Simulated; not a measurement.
**W: stress in a strained cell**

W is deformed so: zz strain of -2 %. What stress and forces result, by LAPW, PAW and all-electron datasets made for the crystal?

Program: an electronic-structure code. Level of theory: DFT PBE, scalar-relativistic. These are calculated values, not measurements.

## 1. Starting point

The structure is cubic, space group Fm-3m (No. 225). The conventional cell has a = 4.060 Å, b = 4.060 Å, c = 4.060 Å, α = 90.00°, β = 90.00°, γ = 90.00°. W (site symmetry m-3m) is surrounded by 12 W at 2.87 Å.

As a file:

```
W
1.0
     0.00000    2.03000    2.03000
     2.03000    0.00000    2.03000
     2.03000    2.03000    0.00000
W
1
Cartesian
  0.0000 0.0000 0.0000
```

## 2. The deformed structure

Space group Fm-3m before, I4/mmm after.

## 3. LAPW, all electrons

Input file input.yaml:

```yaml
crystal:
  lattice:
    - [0.0, 2.03, 1.9894]
    - [2.03, 0.0, 1.9894]
    - [2.03, 2.03, 0.0]
  atoms:
    - { symbol: W, position: [0.0, 0.0, 0.0] }
kpoints:
  mp_grid: { grid: [14, 14, 14] }
  band_path:
    path:
      - [0.0, 0.0, 0.0]
      - [0.0, 0.5, 0.5]
      - [0.25, 0.75, 0.5]
      - [0.0, 0.5, 0.0]
      - [0.0, 0.0, 0.0]
      - [0.5, 0.5, 0.0]
      - [0.3801541025, 0.6198458975, 0.0]
      - [-0.3801541025, 0.3801541025, 0.0]
      - [0.0, 0.0, 0.0]
    npoints: 5
scf:
  occupations: { method: fermi_dirac, width: 0.05 }
hamiltonian:
  xc: pbe
  pseudopotentials: { kind: all_electron, lapw: { basis_error: 0.00025 } }
output:
  forces: true
  stress: true
  eigenvalues: true
```

Started as:

```console
dft run input.yaml --threads 1 --pin off --max-ram 3072MiB --backend cpu --events-out ev --progress --plain --runs-dir out
```

Standard output:

```text
LAPW: plane waves up to 8.911 Å⁻¹, error target 2.5e-4 eV per atom; small_component_spin mean_spin; W in spheres of 1.421 Å, 44 of its electrons in bands, Dirac shells []
Engine: dft
Pseudopotentials: kind: all_electron
Pseudopotential: W, LAPW, valence charge 44, Koelling and Harmon's equation, gaussian nucleus
Functional definition: PBE
  parameter kappa = 0.804
  parameter beta = 0.06672455060314922
  exchange = pbe_x(kappa = kappa, mu = beta*pi^2/3)
  correlation = pbe_c(beta = beta)
Crystal: 1 atoms, lattice volume = 16.396 Å³
Basis set: ecut = 302.5550704380857 eV, 181 PW (Γ), exchange–correlation at level 2
Bands: 27, of which v1, the nominal top of the filled ones, is band 22 counted from 1 (21 counted from 0)
Symmetry: 16 space group operations
Space group: I4/mmm (ITA 139), of the structure as read, at distance tolerance 2.5e-5 Å
k-points: 244 of 2744
Non-local potential: W, projectors of the file, none
Initial density: superposition of atomic densities (chi_scale 0.1, normalization cell)
Initial wavefunctions: plane waves of lowest kinetic energy (no species holds an atomic orbital)
Functional: x = pbe(κ = 0.804, μ = 0.2195149727645171), c = pbe(β = 0.06672455060314922)
iter 1 solved again at ethr=1.93e-4 eV; its pass at ethr=1.00e-1 eV (dr2=8.49e-2 eV) is discarded
SCF iter   1: F=—  HF=-439201.938433 eV  |F-HF|=—  |Δ(HF+E_count)|=         —  Δρ=3.15e-2  dr2=8.52e-2  ethr=1.93e-4  ⟨swp⟩=3.0  Hψ=40630  notcnv=0
preconditioner: auto → Kerker (q_TF=auto, 3.216 Å⁻¹)  [metal: Δε(μ)=0.002 eV  Ē_g=31.199 eV  σ=0.050 eV  W_gap=0.01  n_scr=14 (ndim 8)  ℏωp=46.8 eV  f_vac=0.000  D(μ)=1.27/eV (n_scr^D=14)]
SCF iter   2: F=—  HF=-439201.763251 eV  |F-HF|=—  |Δ(HF+E_count)|=   1.75e-1  Δρ=1.59e-2  dr2=2.63e-2  ethr=1.93e-4  ⟨swp⟩=2.0  Hψ=20502  notcnv=0
SCF iter   3: F=—  HF=-439201.750566 eV  |F-HF|=—  |Δ(HF+E_count)|=   1.27e-2  Δρ=1.02e-2  dr2=1.22e-2  ethr=5.97e-5  ⟨swp⟩=2.0  Hψ=18991  notcnv=0
SCF iter   4: F=—  HF=-439201.746920 eV  |F-HF|=—  |Δ(HF+E_count)|=         —  Δρ=5.85e-3  dr2=4.58e-3  ethr=2.77e-5  ⟨swp⟩=2.0  Hψ=18937  notcnv=0
the basis was enlarged: its passes take 1.4 MiB over the memory plan, 1 of 1 planned eigensolver slots
iter 5 solved again at ethr=8.50e-7 eV; its pass at ethr=1.04e-5 eV (dr2=3.74e-4 eV) is discarded
SCF iter   5: F=—  HF=-439201.747075 eV  |F-HF|=—  |Δ(HF+E_count)|=   1.55e-4  Δρ=1.51e-3  dr2=3.73e-4  ethr=8.50e-7  ⟨swp⟩=2.0  Hψ=32657  notcnv=0
SCF iter   6: F=—  HF=-439201.747117 eV  |F-HF|=—  |Δ(HF+E_count)|=   4.21e-5  Δρ=3.68e-4  dr2=1.90e-5  ethr=8.49e-7  ⟨swp⟩=2.0  Hψ=19328  notcnv=0
SCF iter   7: F=—  HF=-439201.747117 eV  |F-HF|=—  |Δ(HF+E_count)|=   3.37e-7  Δρ=1.06e-4  dr2=1.91e-6  ethr=4.33e-8  ⟨swp⟩=2.0  Hψ=19328  notcnv=0
SCF iter   8: F=—  HF=-439201.747116 eV  |F-HF|=—  |Δ(HF+E_count)|=   2.65e-7  Δρ=2.71e-5  dr2=1.13e-7  ethr=4.34e-9  ⟨swp⟩=2.0  Hψ=19328  notcnv=0
SCF iter   9: F=-439201.747116 eV  HF=-439201.747116 eV  |F-HF|=2.33e-9  |Δ(HF+E_count)|=   2.36e-8  Δρ=9.19e-6  dr2=1.11e-8  ethr=2.58e-10  ⟨swp⟩=2.0  Hψ=19328  notcnv=0
SCF 1 converged in 9 iterations: F = -439201.747116 eV  dr2 = 1.11e-8
NSCF: frozen V_eff on 41 k-points
SCF converged after 9 iterations
Free energy (F): -439201.747116 eV
Harris-Foulkes:  -439201.747116 eV  (|F-HF|=2.33e-9)
Internal energy: -439201.736881 eV  (E = F + TS)
E sigma→0 (E₀):  -439201.741999 eV
Entropy (-TS):   -0.010235 eV (-10.235 meV/atom)
Fermi energy:    27.625826 eV
--- Per-component energies (eV) ---
  E_band       = -4394.402285
  E_kinetic    = 491883.617874
  E_xc         = -8832.974031
  E_electrostatic = -922252.380725  (all electrons and nuclei)
  E_smearing   = -0.010235  (= −TS)
  E_closure    = 0.000000  (closes the sum)
  E_atoms      = -439190.788623  (free atoms, spherical and without spin; not in F)
  Σ components = -439201.747116   (vs F -439201.747116, Δ=0.00e0)
  Basis errors (estimates in eV, not in F): energy 5.5e-5 per atom: plane waves 4.5e-5 (2.3e-5 summed), levels above the bands 1.1e-113, relativity 1.6e-8, radial functions 9.8e-6, core shells 7.2e-9; eigenvalues (radial functions only) 1.1e-6; not estimated: angular momenta, meshes, grids; target (lapw.basis_error) 2.5e-4; muffin-tin radii W 1.421 Å
--- Forces (eV/Å), atoms counted from 1 ---
  atom   1  W     -0.00000000    -0.00000000     0.00000000
  max |Σ_I F_I| component: 1.97e-30 eV/Å
--- Stress (GPa, compression-positive) ---
        3.276963       0.000000       0.000000
        0.000000       3.276963       0.000000
        0.000000       0.000000      -3.661117
  P = ⅓ Tr σ = 0.9643 GPa (9.643 kbar)
--- Band table (eV; the first three rows and the last of 244) ---
  k-point 0: bands = ["-389.9164", "-389.9164", "-389.9137", "-204.9879", "-204.9847", "-204.9690", "-204.9608", "-204.9608", "-45.9664", "-9.6445", "-9.6445", "-9.6254", "-0.1623", "-0.1623", "-0.1609", "-0.1482", "-0.1146", "-0.1146", "-0.1055", "18.6382", "26.9789", "26.9789", "27.2408", "29.9952", "30.3883", "40.4032", "45.3713"]
  k-point 1: bands = ["-389.9164", "-389.9164", "-389.9137", "-204.9879", "-204.9847", "-204.9690", "-204.9608", "-204.9608", "-45.9612", "-9.7002", "-9.6531", "-9.6377", "-0.1623", "-0.1612", "-0.1602", "-0.1467", "-0.1165", "-0.1154", "-0.1067", "18.8623", "26.8633", "27.0822", "27.2904", "29.9112", "30.2849", "40.8472", "44.6195"]
  k-point 2: bands = ["-389.9164", "-389.9164", "-389.9137", "-204.9879", "-204.9847", "-204.9690", "-204.9608", "-204.9608", "-45.9464", "-9.8679", "-9.6771", "-9.6581", "-0.1632", "-0.1582", "-0.1576", "-0.1424", "-0.1216", "-0.1189", "-0.1087", "19.4936", "26.4896", "27.3127", "27.5130", "29.7841", "30.0916", "41.8626", "43.2612"]
  k-point 243: bands = ["-389.9164", "-389.9164", "-389.9137", "-204.9879", "-204.9847", "-204.9690", "-204.9608", "-204.9608", "-45.8178", "-10.7112", "-10.0882", "-10.0882", "-0.1525", "-0.1473", "-0.1447", "-0.1447", "-0.1395", "-0.1395", "-0.1074", "22.1539", "23.0682", "30.9661", "32.6259", "33.4230", "33.4230", "39.1457", "39.1457"]
```

It took 55 s on 1 thread of Arm Neoverse V1, shared host; peak memory 0.56 GiB.

In short: pressure 0.96 GPa; no gap.

## 4. Frozen-core PAW

Input file input.yaml:

```yaml
crystal:
  lattice:
    - [0.0, 2.03, 1.9894]
    - [2.03, 0.0, 1.9894]
    - [2.03, 2.03, 0.0]
  atoms:
    - { symbol: W, position: [0.0, 0.0, 0.0] }
kpoints:
  mp_grid: { grid: [14, 14, 14] }
scf:
  occupations: { method: fermi_dirac, width: 0.05 }
hamiltonian:
  xc: pbe
  pseudopotentials: { kind: paw }
output:
  forces: true
  stress: true
  eigenvalues: true
  efg: { contact_densities: true }
  write_density: true
  write_potential: true
  elf: true
  volumetric_format: npy
```

Started as:

```console
dft run input.yaml --threads 1 --pin off --max-ram 3072MiB --backend cpu --events-out ev --progress --plain --runs-dir out
```

Standard output:

```text
W: output.efg is read without spin–orbit coupling, which moves field gradients at and beside such atoms by some per cent and up to a factor of two; PAW files take it under magnetization.noncollinear and magnetization.spin_orbit
Engine: dft
Pseudopotentials: kind: paw
Pseudopotential: W, paw, valence charge 14, recommended cutoff 420 eV (normal)
Functional definition: PBE
  parameter kappa = 0.804
  parameter beta = 0.06672455060314922
  exchange = pbe_x(kappa = kappa, mu = beta*pi^2/3)
  correlation = pbe_c(beta = beta)
Crystal: 1 atoms, lattice volume = 16.396 Å³
Basis set: ecut = 420 eV, 331 PW (Γ), exchange–correlation on 40×40×40 points (8 copies of the dense FFT grid, shifted against one another)
Bands: 11, of which v1, the nominal top of the filled ones, is band 7 counted from 1 (6 counted from 0)
Symmetry: 16 space group operations
Space group: I4/mmm (ITA 139), of the structure as read, at distance tolerance 2.5e-5 Å
k-points: 244 of 2744
Non-local potential: W, projectors of the file, l = 0: 3, l = 1: 2, l = 2: 2, l = 3: 1
PAW form: soft (Blöchl's): semilocal exchange-correlation on the pseudo side does not see the compensation charge
PAW one-centre angular grid: W, 590 points (default); XC on 64 Gauss nodes
Initial density: superposition of atomic densities (neutral atoms: chi_scale 0, normalization atom), corrected by the library's trained network
Initial wavefunctions: pseudopotential atomic-orbital guess
Functional: x = pbe(κ = 0.804, μ = 0.2195149727645171), c = pbe(β = 0.06672455060314922)
SCF iter   1: F=—  HF=-10384.350395 eV  |F-HF|=—  |Δ(HF+E_count)|=         —  Δρ=3.42e-3  dr2=1.39e-3  ethr=1.77e-3  ⟨swp⟩=5.1  Hψ=14347  notcnv=0
preconditioner: auto → none  [metal: Δε(μ)=0.011 eV  Ē_g=8.527 eV  σ=0.050 eV  W_gap=0.05  n_scr=0 (ndim 8)  ℏωp=22.5 eV  f_vac=0.000  D(μ)=1.25/eV (n_scr^D=14)]
SCF iter   2: F=—  HF=-10384.349799 eV  |F-HF|=—  |Δ(HF+E_count)|=   5.96e-4  Δρ=1.26e-3  dr2=1.11e-4  ethr=9.90e-6  ⟨swp⟩=2.3  Hψ=5298  notcnv=0
SCF iter   3: F=—  HF=-10384.349813 eV  |F-HF|=—  |Δ(HF+E_count)|=   1.39e-5  Δρ=3.28e-4  dr2=5.00e-6  ethr=7.93e-7  ⟨swp⟩=2.2  Hψ=3866  notcnv=0
SCF iter   4: F=—  HF=-10384.349815 eV  |F-HF|=—  |Δ(HF+E_count)|=   1.99e-6  Δρ=1.99e-5  dr2=2.30e-8  ethr=3.57e-8  ⟨swp⟩=2.0  Hψ=3996  notcnv=0
iter 5 did not close the SCF: its close was put off for the readings that it lacked (scf_convergence_deferred on its scf_iter line)
SCF iter   5: F=-10384.349815 eV  HF=-10384.349815 eV  |F-HF|=8.00e-10  |Δ(HF+E_count)|=   4.53e-9  Δρ=4.69e-6  dr2=7.46e-10  ethr=1.64e-10  ⟨swp⟩=2.4  Hψ=4403  notcnv=0
SCF iter   6: F=-10384.349815 eV  HF=-10384.349815 eV  |F-HF|=1.82e-12  |Δ(HF+E_count)|=  8.62e-10  Δρ=2.12e-7  dr2=2.11e-12  ethr=5.33e-12  ⟨swp⟩=4.4  Hψ=12676  notcnv=0
SCF 1 converged in 6 iterations: F = -10384.349815 eV  dr2 = 2.11e-12
SCF converged after 6 iterations
Free energy (F): -10384.349815 eV
Harris-Foulkes:  -10384.349815 eV  (|F-HF|=1.82e-12)
Internal energy: -10384.339583 eV  (E = F + TS)
E sigma→0 (E₀):  -10384.344699 eV
Entropy (-TS):   -0.010232 eV (-10.232 meV/atom)
Fermi energy:    21.309457 eV
--- Per-component energies (eV) ---
  E_band       = -91.603087
  E_kinetic    = 449.176905
  E_local      = -623.512181  (includes V_loc(G=0)·N_el)
  E_nonlocal   = 0.741961
  E_hartree    = 222.542009
  E_xc         = -266.504756
  E_vxc        = -238.227679  (∫ρ·V_xc dr)
  E_paw        = -8562.428888  (= ΣΔE_a)
  E_vpaw       = -124.866073  (= ΣTr[D̂ρ^β])
  E_aug_tail   = -0.000059  (compensation charges beyond the density's cutoff)
  E_ewald      = -1604.354574
  E_smearing   = -0.010232  (= −TS)
  E_closure    = 0.000000  (closes the sum)
  Σ components = -10384.349815   (vs F -10384.349815, Δ=0.00e0)
--- Forces (eV/Å), atoms counted from 1 ---
  atom   1  W     -0.00000000     0.00000000     0.00000000
  max |Σ_I F_I| component: 1.97e-31 eV/Å
--- Stress (GPa, compression-positive) ---
        3.189715       0.000000       0.000000
        0.000000       3.189715       0.000000
        0.000000      -0.000000      -3.743148
  P = ⅓ Tr σ = 0.8788 GPa (8.788 kbar)
--- PAW observables at the nuclei: V_zz in 10²¹ V/m², potentials from the cell's mean, atoms counted from 1 ---
  atom   1  W  V_zz =    +1.239076   η = 0.0000   by run symmetry: allowed
            electrostatic potential = -14820.469670 V   contact ρ = 8822116.001022 e/Å³
--- Band table (eV; the first three rows and the last of 244) ---
  k-point 0: bands = ["-52.2782", "-15.9530", "-15.9530", "-15.9337", "12.3236", "20.6627", "20.6627", "20.9245", "23.6788", "24.0718", "34.1061"]
  k-point 1: bands = ["-52.2729", "-16.0087", "-15.9617", "-15.9460", "12.5477", "20.5470", "20.7661", "20.9741", "23.5947", "23.9684", "34.5500"]
  k-point 2: bands = ["-52.2581", "-16.1764", "-15.9857", "-15.9665", "13.1787", "20.1728", "20.9965", "21.1967", "23.4676", "23.7751", "35.5653"]
  k-point 243: bands = ["-52.1294", "-17.0194", "-16.3954", "-16.3954", "15.8370", "16.7509", "24.6516", "26.3089", "27.1069", "27.1069", "32.8351"]
```

It took 5.7 s on 1 thread of Arm Neoverse V1, shared host; peak memory 0.38 GiB.

This run gives: pressure 0.88 GPa; no gap; Vzz W 1.24 (η = 0.00) (10²¹ V/m²).

The fields are shown in the conventional cell of this run's space group, carried over from its grid by interpolation.

Density in a lattice plane of the grid's cell (edges 2.87 and 3.98 Å, at 0.000 of the third edge), which holds W.

Values in e/Å³, 12 rows by 8 columns:
```
5.05 4.76 1.81 0.46 0.33 0.46 1.81 4.76
3.04 2.21 0.81 0.38 0.32 0.38 0.81 2.21
0.61 0.51 0.38 0.33 0.32 0.33 0.38 0.51
0.27 0.28 0.29 0.31 0.32 0.31 0.29 0.28
0.21 0.22 0.26 0.31 0.33 0.31 0.26 0.22
0.20 0.21 0.25 0.31 0.34 0.31 0.25 0.21
0.21 0.22 0.26 0.31 0.33 0.31 0.26 0.22
0.27 0.28 0.29 0.31 0.32 0.31 0.29 0.28
0.61 0.51 0.38 0.33 0.32 0.33 0.38 0.51
3.04 2.21 0.81 0.38 0.32 0.38 0.81 2.21
5.05 4.76 1.81 0.46 0.33 0.46 1.81 4.76
3.55 5.37 2.48 0.51 0.34 0.51 2.48 5.37
```
Columns run along the first of these edges and rows up along the second, over one cell in 8 and 12 even steps from the bottom left corner. Atoms in the plane (fractional): W at (0.00, 0.00).

ELF in the same plane.

Ten even steps from '0' (0.00) to '9' (0.71):
```
137996434543469973
789985335553358998
999864346664346899
665433467776433456
222234577877543222
222345677777654322
334556666666665543
455556665556665555
555555555555555555
555555554445555555
555555555555555555
455556665556665555
334556666666665543
222345677777654322
222234577877543222
665433467776433456
999864346664346899
789985335553358998
137996434543469973
015997434543479951
```
Columns run along the first of these edges and rows up along the second, over one cell in 18 and 20 even steps from the bottom left corner. Atoms in the plane (fractional): W at (0.00, 0.00).

Both are smooth fields of the valence electrons: close to the nuclei they are not physical.

Maxima of ELF outside the ion cores: 0.57 between the atoms, 1.7 Å from W.

(Part 1 of 2 ends here.)
